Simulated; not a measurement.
# GaP: rattled cells, part 2 of 2

Aim: for GaP, compute energies and forces of randomly disturbed cells.

DFT PBE, scalar-relativistic, plane waves, PAW. The steps go on from the part before.

## (8) rms move = 0.331 Å

Contents of input.yaml:

```yaml
crystal:
  lattice:
    - [5.4505, 0.0, 0.0]
    - [0.0, -5.4505, 0.0]
    - [0.0, 0.0, -5.4505]
  atoms:
    - { symbol: Ga, position: [0.0172703114, 0.5302781856, 0.5154606845] }
    - { symbol: Ga, position: [0.4500657457, -0.0117032231, 0.4789741612] }
    - { symbol: Ga, position: [0.4956362634, 0.5020472898, 0.0174793073] }
    - { symbol: Ga, position: [0.0032116916, -0.0400029639, 0.0217686703] }
    - { symbol: P, position: [0.6803079917, 0.7082531883, 0.7530049567] }
    - { symbol: P, position: [0.323191805, 0.2709832212, 0.673265518] }
    - { symbol: P, position: [0.2385173928, 0.7572021653, 0.2563715537] }
    - { symbol: P, position: [0.7917987984, 0.2829421368, 0.2836751483] }
basis:
  ecutwfc: 420
kpoints:
  mp_grid: { grid: [6, 6, 6] }
hamiltonian:
  xc: pbe
scf:
  occupations: { method: gaussian, width: 0.05 }
output:
  forces: true
  stress: true
  eigenvalues: true
```

Command:

```console
> dft run input.yaml --threads 2 --pin off --max-ram 5120MiB --backend cpu --events-out ev --progress --plain --runs-dir out
```

The log of the run, shortened:

```text
Warning: RAYON_NUM_THREADS=2 ignored (pool sized by the plan → 2); use --threads N
[...]
Pseudopotentials: kind: paw
Pseudopotential: Ga, paw, valence charge 13, recommended cutoff 420 eV (normal), Ga.paw
Pseudopotential: P, paw, valence charge 5, recommended cutoff 420 eV (normal), P.paw
Functional definition: PBE
[...]
Crystal: 8 atoms, lattice volume = 161.923 Å³
Basis set: ecut = 420 eV, 3119 PW (Γ), exchange–correlation on 80×80×80 points (8 copies of the dense FFT grid, shifted against one another)
Bands: 44, of which v1, the nominal top of the filled ones, is band 36 counted from 1 (35 counted from 0)
Symmetry: 1 space group operations
Space group: P1 (ITA 1), of the structure as read, at distance tolerance 5.5e-5 Å
k-points: 112 of 216 (time reversal used)
[...]
SCF converged after 7 iterations
Free energy (F): -18153.528622 eV
[...]
E sigma→0 (E₀):  -18153.528622 eV
Fermi energy:    7.642162 eV
[...]
--- Forces (eV/Å), atoms counted from 1 ---
  atom   1  Ga    -0.74833945     0.60379779    -1.62310400
  atom   2  Ga     4.76399522     1.57135536     0.55172030
  atom   3  Ga    -0.52768387     2.74543526    -2.16065038
  atom   4  Ga    -2.69259331    -2.74436618     2.50049827
  atom   5  P      3.50639300    -3.41372821     1.96397938
  atom   6  P     -3.25930944    -3.58472091    -4.75055282
  atom   7  P      0.52146216     2.46536968     1.31289986
  atom   8  P     -1.56392206     2.35685758     2.20521355
[...]
--- Stress (GPa, compression-positive) ---
        6.373046      -0.537332       0.143623
       -0.537332      13.168915       1.872880
        0.143623       1.872880      11.277060
  P = ⅓ Tr σ = 10.2730 GPa (102.730 kbar)
--- Band table (eV; the first three rows and the last of 112) ---
[...]
```

Wall time 47 s (2 threads of Arm Neoverse V1, shared host); peak memory 0.76 GiB.

## (9) rms move = 0.126 Å

Contents of input.yaml:

```yaml
crystal:
  lattice:
    - [5.4505, 0.0, 0.0]
    - [0.0, -5.4505, 0.0]
    - [0.0, 0.0, -5.4505]
  atoms:
    - { symbol: Ga, position: [-0.0178180578, 0.4953095384, 0.5120038773] }
    - { symbol: Ga, position: [0.4804127536, -0.006628298, 0.5000938809] }
    - { symbol: Ga, position: [0.498010551, 0.4940500414, 0.0032853446] }
    - { symbol: Ga, position: [-0.0036095422, -0.009236404, 0.003585594] }
    - { symbol: P, position: [0.7734737538, 0.7359099457, 0.7446174826] }
    - { symbol: P, position: [0.2563678535, 0.256571124, 0.7327112412] }
    - { symbol: P, position: [0.2520967869, 0.7436692354, 0.2632750133] }
    - { symbol: P, position: [0.7610659011, 0.2903548171, 0.240427566] }
basis:
  ecutwfc: 420
kpoints:
  mp_grid: { grid: [6, 6, 6] }
hamiltonian:
  xc: pbe
scf:
  occupations: { method: gaussian, width: 0.05 }
output:
  forces: true
  stress: true
  eigenvalues: true
```

Command:

```console
> dft run input.yaml --threads 2 --pin off --max-ram 5120MiB --backend cpu --events-out ev --progress --plain --runs-dir out
```

The log of the run, shortened:

```text
[...]
SCF converged after 7 iterations
Free energy (F): -18157.189755 eV
[...]
E sigma→0 (E₀):  -18157.189755 eV
Fermi energy:    7.913239 eV
[...]
--- Forces (eV/Å), atoms counted from 1 ---
  atom   1  Ga     1.96221665     0.25242268     0.83407758
  atom   2  Ga     1.97039198    -0.41319790     0.13071843
  atom   3  Ga    -0.36322185    -0.92128534     0.83725557
  atom   4  Ga     0.59719161    -0.82327527    -0.11139270
  atom   5  P     -2.47708086    -1.82492300    -1.17122122
  atom   6  P     -0.52761424     0.48613201    -1.32711852
  atom   7  P     -0.63636717     0.21333549     0.88847679
  atom   8  P     -0.52552115     3.03080046    -0.08079852
[...]
--- Stress (GPa, compression-positive) ---
        4.136563       1.501391      -1.615308
        1.501391       4.128113       3.619911
       -1.615308       3.619911       4.903197
  P = ⅓ Tr σ = 4.3893 GPa (43.893 kbar)
--- Band table (eV; the first three rows and the last of 112) ---
[...]
```

Wall time 51 s (2 threads of Arm Neoverse V1, shared host); peak memory 0.77 GiB.

## (10) rms move = 0.117 Å

Contents of input.yaml:

```yaml
crystal:
  lattice:
    - [5.4129567446, 0.0168509834, 0.0312967703]
    - [-0.0168509834, -5.4520913749, -0.0395331882]
    - [-0.0312967703, -0.0395331882, -5.524759769]
  atoms:
    - { symbol: Ga, position: [-0.0110917978, 0.483976762, 0.509075799] }
    - { symbol: Ga, position: [0.5270235382, 0.002430084, 0.4937959469] }
    - { symbol: Ga, position: [0.4890450495, 0.501357469, -0.0019552442] }
    - { symbol: Ga, position: [0.0147949898, 0.0116234865, 0.0026719927] }
    - { symbol: P, position: [0.7301684809, 0.746269638, 0.73877487] }
    - { symbol: P, position: [0.2719234244, 0.2624129539, 0.7502658415] }
    - { symbol: P, position: [0.2323681737, 0.7588966329, 0.2594908817] }
    - { symbol: P, position: [0.7457681413, 0.2330329737, 0.2478799124] }
basis:
  ecutwfc: 420
kpoints:
  mp_grid: { grid: [6, 6, 6] }
hamiltonian:
  xc: pbe
scf:
  occupations: { method: gaussian, width: 0.05 }
output:
  forces: true
  stress: true
  eigenvalues: true
```

Command:

```console
> dft run input.yaml --threads 2 --pin off --max-ram 5120MiB --backend cpu --events-out ev --progress --plain --runs-dir out
```

The log of the run, shortened:

```text
Warning: RAYON_NUM_THREADS=2 ignored (pool sized by the plan → 2); use --threads N
[...]
[... 4 set-up lines as earlier in the session ...]
[...]
Crystal: 8 atoms, lattice volume = 163.031 Å³
Basis set: ecut = 420 eV, 3165 PW (Γ), exchange–correlation on 80×80×80 points (8 copies of the dense FFT grid, shifted against one another)
Bands: 44, of which v1, the nominal top of the filled ones, is band 36 counted from 1 (35 counted from 0)
[... 2 set-up lines as earlier in the session ...]
k-points: 112 of 216 (time reversal used)
[...]
SCF iter   7: F=-18157.566512 eV  HF=-18157.566512 eV  |F-HF|=5.02e-8  |Δ(HF+E_count)|=   4.10e-9  Δρ=6.13e-6  dr2=4.23e-8  ethr=1.39e-10  ⟨swp⟩=10.2  Hψ=22846  notcnv=0
[...]
SCF converged after 7 iterations
Free energy (F): -18157.566512 eV
[...]
E sigma→0 (E₀):  -18157.566512 eV
Fermi energy:    7.765528 eV
[...]
--- Forces (eV/Å), atoms counted from 1 ---
  atom   1  Ga     0.02816431    -0.57862398     0.28972143
  atom   2  Ga    -2.19123748     0.41110898    -0.24597441
  atom   3  Ga     0.31197829    -0.96782221    -1.28651613
  atom   4  Ga    -0.55686896     0.39399092     0.91686836
  atom   5  P      1.69432380     0.30902928    -1.30377792
  atom   6  P     -0.96751964     1.28304412     0.73556652
  atom   7  P      0.87171867     0.75661814    -0.14989243
  atom   8  P      0.80943898    -1.60735103     1.04399605
[...]
--- Stress (GPa, compression-positive) ---
        3.173243      -0.702156      -1.154388
       -0.702156       3.479850      -2.929545
       -1.154388      -2.929545       2.728775
  P = ⅓ Tr σ = 3.1273 GPa (31.273 kbar)
--- Band table (eV; the first three rows and the last of 112) ---
[...]
```

It took 46 s on 2 threads of Arm Neoverse V1, shared host; peak memory 0.77 GiB.

## (11) At rms move = 0.213 Å

Contents of input.yaml:

```yaml
crystal:
  lattice:
    - [5.7142128216, 0.117111175, -0.0558765085]
    - [-0.117111175, -5.6380713683, -0.2178770336]
    - [0.0558765085, -0.2178770336, -5.1688382567]
  atoms:
    - { symbol: Ga, position: [-0.0092532033, 0.5097554683, 0.5018009071] }
    - { symbol: Ga, position: [0.4884561645, 0.0070904852, 0.4606298891] }
    - { symbol: Ga, position: [0.5410154515, 0.4984089899, -0.0230171226] }
    - { symbol: Ga, position: [-0.0024171663, -0.0150162684, 0.0014318312] }
    - { symbol: P, position: [0.7333935997, 0.7480606914, 0.7746314347] }
    - { symbol: P, position: [0.2545875537, 0.257738978, 0.7827134254] }
    - { symbol: P, position: [0.2279984123, 0.7817796778, 0.2142962482] }
    - { symbol: P, position: [0.7662191879, 0.2121819778, 0.287513387] }
basis:
  ecutwfc: 420
kpoints:
  mp_grid: { grid: [6, 6, 6] }
hamiltonian:
  xc: pbe
scf:
  occupations: { method: gaussian, width: 0.05 }
output:
  forces: true
  stress: true
  eigenvalues: true
```

Command:

```console
> dft run input.yaml --threads 2 --pin off --max-ram 5120MiB --backend cpu --events-out ev --progress --plain --runs-dir out
```

The log of the run, shortened:

```text
Warning: RAYON_NUM_THREADS=2 ignored (pool sized by the plan → 2); use --threads N
[...]
[... 4 set-up lines as earlier in the session ...]
[...]
Crystal: 8 atoms, lattice volume = 166.163 Å³
Basis set: ecut = 420 eV, 3257 PW (Γ), exchange–correlation on 80×80×72 points (8 copies of the dense FFT grid, shifted against one another)
Bands: 44, of which v1, the nominal top of the filled ones, is band 36 counted from 1 (35 counted from 0)
[... 2 set-up lines as earlier in the session ...]
k-points: 112 of 216 (time reversal used)
[...]
SCF iter   7: F=-18154.937249 eV  HF=-18154.937249 eV  |F-HF|=1.74e-9  |Δ(HF+E_count)|=   2.66e-7  Δρ=3.22e-6  dr2=2.23e-8  ethr=1.39e-10  ⟨swp⟩=10.1  Hψ=22250  notcnv=0
[...]
SCF converged after 7 iterations
Free energy (F): -18154.937249 eV
[...]
E sigma→0 (E₀):  -18154.937249 eV
Fermi energy:    7.379208 eV
[...]
--- Forces (eV/Å), atoms counted from 1 ---
  atom   1  Ga     0.63202287     0.14111481    -0.66881667
  atom   2  Ga    -2.95290903     1.54232634    -2.69397451
  atom   3  Ga    -3.67253631     4.42819432    -3.93129571
  atom   4  Ga    -2.51046856    -2.24693545     1.32396963
  atom   5  P      3.16455651    -3.96078673     4.24156884
  atom   6  P      0.17106004    -0.44083942     1.88939767
  atom   7  P      3.06911107     3.51017399    -2.56456697
  atom   8  P      2.09916927    -2.97325177     2.40374488
[...]
--- Stress (GPa, compression-positive) ---
        6.177761      -6.871077       4.006775
       -6.871078       6.931763     -10.872535
        4.006775     -10.872535       6.832365
  P = ⅓ Tr σ = 6.6473 GPa (66.473 kbar)
--- Band table (eV; the first three rows and the last of 112) ---
[...]
```

It took 52 s on 2 threads of Arm Neoverse V1, shared host; peak memory 0.78 GiB.

## (12) The scan collected

Collected from the runs (energy zero: the undisturbed cell):

| rms move (Å) | ΔE (meV/atom) | largest force (eV/Å) | shortest distance (Å) | pressure (GPa) | gap on the mesh (eV) |
| --- | --- | --- | --- | --- | --- |
| 0.000 | 0.0 | 0.00 | 2.36 | 2.5 | 1.59 |
| 0.088 | 89.7 | 1.43 | 2.26 | -3.0 | 0.63 |
| 0.095 | 86.2 | 1.98 | 2.21 | 3.8 | 1.03 |
| 0.097 | 125.3 | 2.86 | 2.13 | 7.4 | 0.92 |
| 0.110 | 139.6 | 2.67 | 2.22 | -0.9 | 0.55 |
| 0.117 | 79.3 | 2.24 | 2.19 | 3.1 | 1.28 |
| 0.126 | 126.4 | 3.29 | 2.15 | 4.4 | 0.89 |
| 0.213 | 407.9 | 6.97 | 1.97 | 6.6 | 0.75 |
| 0.331 | 584.0 | 6.79 | 1.99 | 10.3 | 0.38 |

## (13) Outcome

The summary covers parts 1 to 2.

```
      quantity                                     value
costliest cell  584.0 meV/atom at an rms move of 0.331 Å
```

**Reading.** The cost runs from 79.3 to 584.0 meV/atom. Energy over the square of the rms move lies between 5.3 and 13.5 eV/Å² per atom; a harmonic solid under isotropic random moves would keep it roughly constant, while strain and close contacts change it. The gap on the mesh stays between 0.38 and 1.59 eV.
